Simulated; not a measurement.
# InCuO: from a guess to a relaxed structure, part 2 of 2

Aim: relax a trial structure of InCuO and see where it ends.

DFT PBE, scalar-relativistic, plane waves, PAW. Earlier steps stand in the parts before.

## (4) Full relaxation

The end of the coarse run is made exact in the group found at a tolerance of 0.06 Å and reduced to its primitive cell. The moments had died out, so spin is switched off.

Contents of input.yaml:

```yaml
crystal:
  lattice:
    - [4.2392901446, 0.0, 0.0]
    - [-2.1196450723, 3.6713329592, 0.0]
    - [0.0, 0.0, 3.1083030664]
  atoms:
    - { symbol: In, position: [0.0, 0.0, 0.5] }
    - { symbol: Cu, position: [0.3333333333, 0.6666666667, 0.5] }
    - { symbol: O, position: [0.6666666667, 0.3333333333, 0.0] }
basis:
  ecutwfc: 420
kpoints:
  mp_grid: { grid: [12, 12, 14] }
hamiltonian:
  xc: pbe
scf:
  occupations: { method: gaussian, width: 0.1 }
output:
  forces: true
  stress: true
  eigenvalues: true
relax:
  adjacent_minimum: "off"
  f_tol: 0.01
  max_steps: 80
  cell: { stress_tol: 0.05 }
```

Command:

```bash
$ dft run input.yaml --threads 1 --pin off --max-ram 2560MiB --backend cpu --events-out ev --progress --plain --runs-dir out
```

The program printed:

```text
Warning: RAYON_NUM_THREADS=1 ignored (pool sized by the plan → 1); use --threads N
Engine: dft, x86_64-unknown-linux-gnu
Pseudopotentials: kind: paw
Pseudopotential: In, paw, valence charge 13, recommended cutoff 420 eV (normal), In.paw
Pseudopotential: Cu, paw, valence charge 19, recommended cutoff 420 eV (normal), Cu.paw
Pseudopotential: O, paw, valence charge 6, recommended cutoff 420 eV (normal), O.paw
Functional definition: PBE
  parameter kappa = 0.804
  parameter beta = 0.06672455060314922
  exchange = pbe_x(kappa = kappa, mu = beta*pi^2/3)
  correlation = pbe_c(beta = beta)
Crystal: 3 atoms, lattice volume = 48.377 Å³
Basis set: ecut = 420 eV, 941 PW (Γ), exchange–correlation on 60×60×48 points (8 copies of the dense FFT grid, shifted against one another)
Bands: 23, of which v1, the nominal top of the filled ones, is band 19 counted from 1 (18 counted from 0)
Symmetry: 12 space group operations
Space group: P-6m2 (ITA 187), of the structure as read, at distance tolerance 3.6e-5 Å
k-points: 152 of 2016 (time reversal used)
Non-local potential: In, projectors of the file, l = 0: 2, l = 1: 2, l = 2: 2, l = 3: 2
Non-local potential: Cu, projectors of the file, l = 0: 3, l = 1: 2, l = 2: 3, l = 3: 1
Non-local potential: O, projectors of the file, l = 0: 2, l = 1: 2, l = 2: 1
PAW form: soft (Blöchl's): semilocal exchange-correlation on the pseudo side does not see the compensation charge
PAW one-centre angular grid: In, 590 points (default); XC on 64 Gauss nodes
PAW one-centre angular grid: Cu, 590 points (default); XC on 64 Gauss nodes
PAW one-centre angular grid: O, 110 points (default); XC on 64 Gauss nodes
Initial density: superposition of atomic densities (neutral atoms: chi_scale 0, normalization atom), corrected by the library's trained network
Initial wavefunctions: pseudopotential atomic-orbital guess
Functional: x = pbe(κ = 0.804, μ = 0.2195149727645171), c = pbe(β = 0.06672455060314922)
SCF iter   1: F=—  HF=-12786.607130 eV  |F-HF|=—  |Δ(HF+E_count)|=         —  Δρ=1.18e-2  dr2=1.99e-2  ethr=1.77e-3  ⟨swp⟩=5.4  Hψ=13818  notcnv=0
preconditioner: auto → none  [metal: Δε(μ)=0.027 eV  Ē_g=11.423 eV  σ=0.100 eV  W_gap=0.15  n_scr=8 (ndim 8)  ℏωp=29.2 eV  f_vac=0.000  D(μ)=0.37/eV (n_scr^D=0)  sad-step TF]
SCF iter   2: F=—  HF=-12786.602882 eV  |F-HF|=—  |Δ(HF+E_count)|=   4.25e-3  Δρ=5.72e-3  dr2=5.93e-3  ethr=5.23e-5  ⟨swp⟩=1.6  Hψ=5825  notcnv=0
SCF iter   3: F=—  HF=-12786.601138 eV  |F-HF|=—  |Δ(HF+E_count)|=   1.74e-3  Δρ=1.96e-3  dr2=9.83e-4  ethr=1.56e-5  ⟨swp⟩=2.0  Hψ=5775  notcnv=0
SCF iter   4: F=—  HF=-12786.600885 eV  |F-HF|=—  |Δ(HF+E_count)|=   2.53e-4  Δρ=3.87e-4  dr2=3.53e-5  ethr=2.59e-6  ⟨swp⟩=2.0  Hψ=6104  notcnv=0
SCF iter   5: F=—  HF=-12786.600894 eV  |F-HF|=—  |Δ(HF+E_count)|=   9.43e-6  Δρ=6.15e-5  dr2=8.46e-7  ethr=9.29e-8  ⟨swp⟩=2.0  Hψ=4551  notcnv=0
SCF iter   6: F=-12786.600895 eV  HF=-12786.600895 eV  |F-HF|=3.13e-8  |Δ(HF+E_count)|=   3.23e-7  Δρ=1.07e-5  dr2=4.67e-8  ethr=2.63e-10  ⟨swp⟩=6.0  Hψ=15968  notcnv=0
SCF 1 converged in 6 iterations: F = -12786.600895 eV  dr2 = 4.67e-8
relax step   1: F+E_penalty+E_count = -12786.60089473 eV  Δ(F+E_penalty+E_count) = +0.000e0 eV  max|allowed force component| = 1.758e-16 eV/Å  Δτ_max = 0.0000 Å  P = +0.063 GPa  Ω = 48.377 Å³  (6 SCF iters, dr2 threshold 1.00e-7 eV, accepted)
Crystal: 3 atoms, lattice volume = 47.911 Å³
Basis set: ecut = 420 eV, 929 PW (Γ), exchange–correlation on 60×60×48 points (8 copies of the dense FFT grid, shifted against one another)
Initial density: handed on by an earlier stage of this run
Initial wavefunctions: those handed on with the density
iter 1 solved again at ethr=4.90e-6 eV; its pass at ethr=3.10e-3 eV (dr2=1.86e-3 eV) is discarded
SCF iter   1: F=—  HF=-12786.603963 eV  |F-HF|=—  |Δ(HF+E_count)|=         —  Δρ=1.94e-3  dr2=1.88e-3  ethr=4.90e-6  ⟨swp⟩=1.4  Hψ=17761  notcnv=0
preconditioner: auto → none  [metal: Δε(μ)=0.015 eV  Ē_g=11.434 eV  σ=0.100 eV  W_gap=0.09  n_scr=8 (ndim 8)  ℏωp=29.4 eV  f_vac=0.000  D(μ)=0.35/eV (n_scr^D=0)]
SCF iter   2: F=—  HF=-12786.603615 eV  |F-HF|=—  |Δ(HF+E_count)|=   3.48e-4  Δρ=6.40e-4  dr2=1.87e-4  ethr=4.90e-6  ⟨swp⟩=1.7  Hψ=4134  notcnv=0
SCF iter   3: F=—  HF=-12786.603595 eV  |F-HF|=—  |Δ(HF+E_count)|=   2.00e-5  Δρ=2.42e-4  dr2=1.61e-5  ethr=4.91e-7  ⟨swp⟩=2.0  Hψ=4616  notcnv=0
SCF iter   4: F=—  HF=-12786.603591 eV  |F-HF|=—  |Δ(HF+E_count)|=   3.53e-6  Δρ=5.13e-5  dr2=5.29e-7  ethr=4.23e-8  ⟨swp⟩=2.0  Hψ=4580  notcnv=0
iter 5 did not close the SCF: its close was put off for the readings that it lacked (scf_convergence_deferred on its scf_iter line)
SCF iter   5: F=-12786.603591 eV  HF=-12786.603591 eV  |F-HF|=1.37e-8  |Δ(HF+E_count)|=   3.30e-7  Δρ=1.00e-5  dr2=3.02e-8  ethr=1.39e-9  ⟨swp⟩=2.3  Hψ=5471  notcnv=0
SCF iter   6: F=-12786.603591 eV  HF=-12786.603591 eV  |F-HF|=4.87e-10  |Δ(HF+E_count)|=  2.04e-10  Δρ=1.32e-6  dr2=8.98e-10  ethr=7.96e-11  ⟨swp⟩=2.1  Hψ=12102  notcnv=0
SCF 2 converged in 6 iterations: F = -12786.603591 eV  dr2 = 8.98e-10
relax step   2: F+E_penalty+E_count = -12786.60359133 eV  Δ(F+E_penalty+E_count) = -2.697e-3 eV  max|allowed force component| = 3.084e-16 eV/Å  Δτ_max = 0.0000 Å  P = +0.323 GPa  Ω = 47.911 Å³  energy of the carried Pulay correction = +1.099e-3 eV  (6 SCF iters, dr2 threshold 3.00e-7 eV, accepted)
Crystal: 3 atoms, lattice volume = 48.204 Å³
iter 1 solved again at ethr=6.99e-7 eV; its pass at ethr=3.10e-3 eV (dr2=2.66e-4 eV) is discarded
SCF iter   1: F=—  HF=-12786.603261 eV  |F-HF|=—  |Δ(HF+E_count)|=         —  Δρ=7.49e-4  dr2=2.74e-4  ethr=6.99e-7  ⟨swp⟩=2.0  Hψ=17576  notcnv=0
preconditioner: auto → none  [metal: Δε(μ)=0.016 eV  Ē_g=11.411 eV  σ=0.100 eV  W_gap=0.09  n_scr=8 (ndim 8)  ℏωp=29.3 eV  f_vac=0.000  D(μ)=0.35/eV (n_scr^D=0)]
SCF iter   2: F=—  HF=-12786.603225 eV  |F-HF|=—  |Δ(HF+E_count)|=   3.56e-5  Δρ=2.03e-4  dr2=2.22e-5  ethr=6.99e-7  ⟨swp⟩=2.0  Hψ=4231  notcnv=0
SCF iter   3: F=—  HF=-12786.603221 eV  |F-HF|=—  |Δ(HF+E_count)|=   4.21e-6  Δρ=9.32e-5  dr2=2.95e-6  ethr=5.83e-8  ⟨swp⟩=2.0  Hψ=4617  notcnv=0
iter 4 did not close the SCF: its close was put off for the readings that it lacked (scf_convergence_deferred on its scf_iter line)
SCF iter   4: F=-12786.603220 eV  HF=-12786.603220 eV  |F-HF|=3.99e-8  |Δ(HF+E_count)|=   5.54e-7  Δρ=1.73e-5  dr2=5.01e-8  ethr=7.77e-9  ⟨swp⟩=2.1  Hψ=4737  notcnv=0
iter 5 did not close the SCF: its close was put off for the readings that it lacked (scf_convergence_deferred on its scf_iter line)
SCF iter   5: F=-12786.603220 eV  HF=-12786.603220 eV  |F-HF|=3.45e-9  |Δ(HF+E_count)|=   4.45e-8  Δρ=3.14e-6  dr2=3.23e-9  ethr=1.32e-10  ⟨swp⟩=2.0  Hψ=6246  notcnv=0
SCF iter   6: F=-12786.603220 eV  HF=-12786.603220 eV  |F-HF|=7.46e-11  |Δ(HF+E_count)|=  9.09e-10  Δρ=5.59e-7  dr2=7.65e-11  ethr=8.49e-12  ⟨swp⟩=1.2  Hψ=9747  notcnv=0
SCF 3 converged in 6 iterations: F = -12786.603220 eV  dr2 = 7.65e-11
relax step   3: F+E_penalty+E_count = -12786.60322034 eV  Δ(F+E_penalty+E_count) = +3.710e-4 eV  max|allowed force component| = 1.758e-16 eV/Å  Δτ_max = 0.0000 Å  P = -0.076 GPa  Ω = 48.204 Å³  energy of the carried Pulay correction = +4.582e-4 eV  (6 SCF iters, dr2 threshold 3.00e-7 eV, accepted)
Crystal: 3 atoms, lattice volume = 48.158 Å³
iter 1 solved again at ethr=1.04e-8 eV; its pass at ethr=3.10e-3 eV (dr2=3.94e-6 eV) is discarded
SCF iter   1: F=—  HF=-12786.603317 eV  |F-HF|=—  |Δ(HF+E_count)|=         —  Δρ=9.50e-5  dr2=4.02e-6  ethr=1.04e-8  ⟨swp⟩=2.0  Hψ=17263  notcnv=0
preconditioner: auto → none  [metal: Δε(μ)=0.016 eV  Ē_g=11.414 eV  σ=0.100 eV  W_gap=0.09  n_scr=8 (ndim 8)  ℏωp=29.3 eV  f_vac=0.000  D(μ)=0.35/eV (n_scr^D=0)]
SCF iter   2: F=—  HF=-12786.603327 eV  |F-HF|=—  |Δ(HF+E_count)|=   1.06e-5  Δρ=2.29e-5  dr2=3.01e-7  ethr=1.04e-8  ⟨swp⟩=2.0  Hψ=4221  notcnv=0
SCF iter   3: F=—  HF=-12786.603327 eV  |F-HF|=—  |Δ(HF+E_count)|=   5.70e-8  Δρ=9.66e-6  dr2=3.35e-8  ethr=7.91e-10  ⟨swp⟩=2.0  Hψ=4536  notcnv=0
iter 4 did not close the SCF: its close was put off for the readings that it lacked (scf_convergence_deferred on its scf_iter line)
SCF iter   4: F=-12786.603327 eV  HF=-12786.603327 eV  |F-HF|=8.02e-10  |Δ(HF+E_count)|=   4.17e-9  Δρ=2.19e-6  dr2=5.61e-10  ethr=8.82e-11  ⟨swp⟩=2.0  Hψ=4320  notcnv=0
iter 5 did not close the SCF: its close was put off for the readings that it lacked (scf_convergence_deferred on its scf_iter line)
SCF iter   5: F=-12786.603327 eV  HF=-12786.603327 eV  |F-HF|=4.73e-11  |Δ(HF+E_count)|=  9.91e-10  Δρ=4.88e-7  dr2=8.19e-11  ethr=1.48e-12  ⟨swp⟩=2.0  Hψ=5781  notcnv=0
SCF iter   6: F=-12786.603327 eV  HF=-12786.603327 eV  |F-HF|=5.46e-12  |Δ(HF+E_count)|=  7.28e-12  Δρ=8.66e-8  dr2=1.89e-12  ethr=1.00e-12  ⟨swp⟩=1.8  Hψ=9171  notcnv=0
SCF 4 converged in 6 iterations: F = -12786.603327 eV  dr2 = 1.89e-12
relax step   4: F+E_penalty+E_count = -12786.60332736 eV  Δ(F+E_penalty+E_count) = -1.070e-4 eV  max|allowed force component| = 4.225e-16 eV/Å  Δτ_max = 0.0000 Å  P = -0.001 GPa  Ω = 48.158 Å³  energy of the carried Pulay correction = +5.544e-4 eV  (6 SCF iters, dr2 threshold 2.05e-8 eV, accepted)
Initial wavefunctions: pseudopotential atomic-orbital guess (no wavefunctions were taken with the density)
iter 1 solved again at ethr=4.12e-8 eV; its pass at ethr=3.10e-3 eV (dr2=1.56e-5 eV) is discarded
SCF iter   1: F=—  HF=-12786.602817 eV  |F-HF|=—  |Δ(HF+E_count)|=         —  Δρ=1.12e-4  dr2=3.01e-7  ethr=4.12e-8  ⟨swp⟩=3.0  Hψ=23922  notcnv=0
SCF iter   2: F=—  HF=-12786.602854 eV  |F-HF|=—  |Δ(HF+E_count)|=   3.65e-5  Δρ=5.53e-5  dr2=6.43e-8  ethr=7.93e-10  ⟨swp⟩=2.0  Hψ=5778  notcnv=0
SCF iter   3: F=—  HF=-12786.602862 eV  |F-HF|=—  |Δ(HF+E_count)|=   8.04e-6  Δρ=6.58e-6  dr2=4.65e-9  ethr=1.69e-10  ⟨swp⟩=2.0  Hψ=5779  notcnv=0
SCF iter   4: F=—  HF=-12786.602862 eV  |F-HF|=—  |Δ(HF+E_count)|=   6.42e-8  Δρ=1.78e-6  dr2=4.35e-10  ethr=1.22e-11  ⟨swp⟩=2.1  Hψ=6372  notcnv=0
iter 5 did not close the SCF: its close was put off for the readings that it lacked (scf_convergence_deferred on its scf_iter line)
SCF iter   5: F=-12786.602862 eV  HF=-12786.602862 eV  |F-HF|=9.82e-11  |Δ(HF+E_count)|=   3.78e-9  Δρ=3.11e-7  dr2=1.48e-11  ethr=1.14e-12  ⟨swp⟩=2.0  Hψ=4689  notcnv=0
SCF iter   6: F=-12786.602862 eV  HF=-12786.602862 eV  |F-HF|=1.82e-12  |Δ(HF+E_count)|=  1.09e-10  Δρ=5.46e-8  dr2=3.84e-13  ethr=1.00e-12  ⟨swp⟩=4.0  Hψ=15423  notcnv=0
SCF 5 converged in 6 iterations: F = -12786.602862 eV  dr2 = 3.84e-13
relax step   5: F+E_penalty+E_count = -12786.60286163 eV  Δ(F+E_penalty+E_count) = +4.657e-4 eV  max|allowed force component| = 4.256e-16 eV/Å  Δτ_max = 0.0000 Å  P = -0.015 GPa  Ω = 48.158 Å³  stress off target by 4.53e-2 GPa  SCF on the basis re-selected at this cell (its energy is not comparable with the rows above)  (6 SCF iters)
basis re-selected at this cell: Δ(F+E_penalty+E_count) = +4.657e-4 eV, ΔP = -0.014 GPa vs the last step (what re-selecting the basis moved, of the pressure what is left beyond the Pulay correction that the steps carried, after the strain that the cell walked since its last selection, with what the two solves' SCF thresholds leave and, on support functions, any second-order correction that the steps lacked; it is no measure of the basis error at this ecutwfc). This SCF's stress stands 4.53e-2 GPa from its target on what of the cell is left free (relax.cell.stress_tol is 5.00e-2 GPa) and its largest allowed force component is 4.26e-16 eV/Å (relax.f_tol is 1.00e-2 eV/Å): within both
SCF converged after 6 iterations
Free energy (F): -12786.602862 eV
Harris-Foulkes:  -12786.602862 eV  (|F-HF|=1.82e-12)
Internal energy: -12786.601110 eV  (E = F + TS)
E sigma→0 (E₀):  -12786.601986 eV
Entropy (-TS):   -0.001752 eV (-0.584 meV/atom)
Fermi energy:    9.949027 eV
--- Per-component energies (eV) ---
  E_band       = -494.511820
  E_kinetic    = 710.913412
  E_local      = -6487.915304  (includes V_loc(G=0)·N_el)
  E_nonlocal   = 815.821734
  E_hartree    = 2787.380030
  E_xc         = -375.949218
  E_vxc        = -305.040339  (∫ρ·V_xc dr)
  E_paw        = -5981.486315  (= ΣΔE_a)
  E_vpaw       = -803.053992  (= ΣTr[D̂ρ^β])
  E_aug_tail   = 0.002596  (compensation charges beyond the density's cutoff)
  E_ewald      = -4255.368043
  E_smearing   = -0.001752  (= −TS)
  E_closure    = -0.000000  (closes the sum)
  Σ components = -12786.602862   (vs F -12786.602862, Δ=0.00e0)
--- Forces (eV/Å), atoms counted from 1 ---
  atom   1  In     0.00000000    -0.00000000     0.00000000
  atom   2  Cu    -0.00000000     0.00000000     0.00000000
  atom   3  O     -0.00000000     0.00000000     0.00000000
  max |Σ_I F_I| component: 5.55e-17 eV/Å
--- Stress (GPa, compression-positive) ---
       -0.000408      -0.000000      -0.000000
       -0.000000      -0.000408      -0.000000
       -0.000000      -0.000000      -0.045349
  P = ⅓ Tr σ = -0.0154 GPa (-0.154 kbar)
--- Band table (eV; the first three rows and the last of 152) ---
  k-point 0: bands = ["-102.4701", "-59.9501", "-59.9501", "-59.7249", "-6.7680", "-4.8698", "-4.5566", "-4.5566", "-4.3499", "-4.3499", "3.0238", "6.2924", "6.2924", "7.0247", "7.5827", "7.5827", "8.2289", "8.2289", "9.0050", "12.7244", "12.7244", "14.4179", "18.7359"]
  k-point 1: bands = ["-102.4701", "-59.9501", "-59.9501", "-59.7252", "-6.7495", "-4.8442", "-4.5546", "-4.5546", "-4.3615", "-4.3615", "3.0627", "6.3178", "6.3178", "7.0522", "7.5449", "7.5449", "8.2484", "8.2484", "8.9436", "12.8168", "12.8168", "14.4620", "17.7451"]
  k-point 2: bands = ["-102.4700", "-59.9500", "-59.9500", "-59.7259", "-6.6969", "-4.7724", "-4.5490", "-4.5490", "-4.3937", "-4.3937", "3.1759", "6.3896", "6.3896", "7.1324", "7.4505", "7.4505", "8.2930", "8.2930", "8.7855", "13.0866", "13.0866", "14.5858", "16.1789"]
  k-point 151: bands = ["-102.4698", "-59.9499", "-59.9497", "-59.7301", "-6.4057", "-4.6022", "-4.5295", "-4.5183", "-4.4442", "-4.3014", "5.8798", "6.2387", "6.4802", "7.2820", "7.2852", "7.4333", "7.4794", "8.3478", "8.6504", "9.8950", "11.9629", "13.5999", "14.0428"]
--- Relaxed structure (4 steps of the walk, 4 accepted, 1 SCFs on fresh bases) ---
  F+E_penalty+E_count = -12786.60286163 eV   max|allowed force component| = 4.256e-16 eV/Å   (the final SCF, on the basis selected at the relaxed cell)
  cell:  # Å, volume = 48.1583 Å³
    - [4.251961031527018, 1.1950486837352069e-33, 0.0]
    - [-2.125980515763509, 3.682306269203885, 0.0]
    - [0.0, 0.0, 3.0758277052696075]
  atoms:
    - { symbol: In, position: [-1.7663004858264907e-33, -3.007626513442465e-33, 0.5] }
    - { symbol: Cu, position: [0.33333333333333337, 0.6666666666666667, 0.5] }
    - { symbol: O, position: [0.6666666666666667, 0.33333333333333337, 0.0] }
```

Wall time 31 s (1 thread of AMD EPYC 9R45 (Zen 5), shared host); peak memory 0.53 GiB.

The steps of the relaxation:

```
step  energy from step 1 (eV/cell)  largest force component (eV/Å)  pressure (GPa)  volume (Å³)
   1                        0.0000                          0.0000            0.06        48.38
   2                       -0.0027                          0.0000            0.32        47.91
   3                       -0.0023                          0.0000           -0.08        48.20
   4                       -0.0024                          0.0000            0.00        48.16
   5                       -0.0020                          0.0000           -0.02        48.16
```

Step 1 is the start. Step 5 repeats the geometry before it on a plane-wave basis chosen anew for that cell, so its energy need not be comparable with the rows above.

|  | before | after | change |
| --- | --- | --- | --- |
| a (Å) | 4.239 | 4.252 | +0.3 % |
| b (Å) | 4.239 | 4.252 | +0.3 % |
| c (Å) | 3.108 | 3.076 | -1.0 % |
| volume (Å³/atom) | 16.13 | 16.05 | -0.5 % |
| shortest distance (Å) | 2.448 | 2.455 | +0.3 % |
| space group (0.01 Å) | P-6m2 | P-6m2 | same |

The run keeps the 12 symmetry operations of the start, so it could not have lowered the symmetry.

## (5) Summary of results

The summary covers parts 1 to 2.

| quantity | value |
| --- | --- |
| symmetry at the end (tolerance 0.05 Å) | space group P-6m2 (No. 187) |
| conventional cell | a = 4.252 Å, b = 4.252 Å, c = 3.076 Å, α = 90.00°, β = 90.00°, γ = 120.00° |
| volume | 16.05 Å³/atom |
| energy over the elements (uncorrected; H, N, O, F and Cl as molecules) | +0.46 eV/atom |
| gap on the mesh | none (metal) |

**Reading.** The space group P-6m2 (No. 187) is kept, at nearly the size of the first guess. The formation energy is positive, so the separate elements lie lower. No finished test with a distortion of lower symmetry is shown, so the end may be a saddle point. A spin-polarised run here lost its starting moments, which speaks against magnetism, though one start doesn't rule it out. Other magnetic orders were not searched.
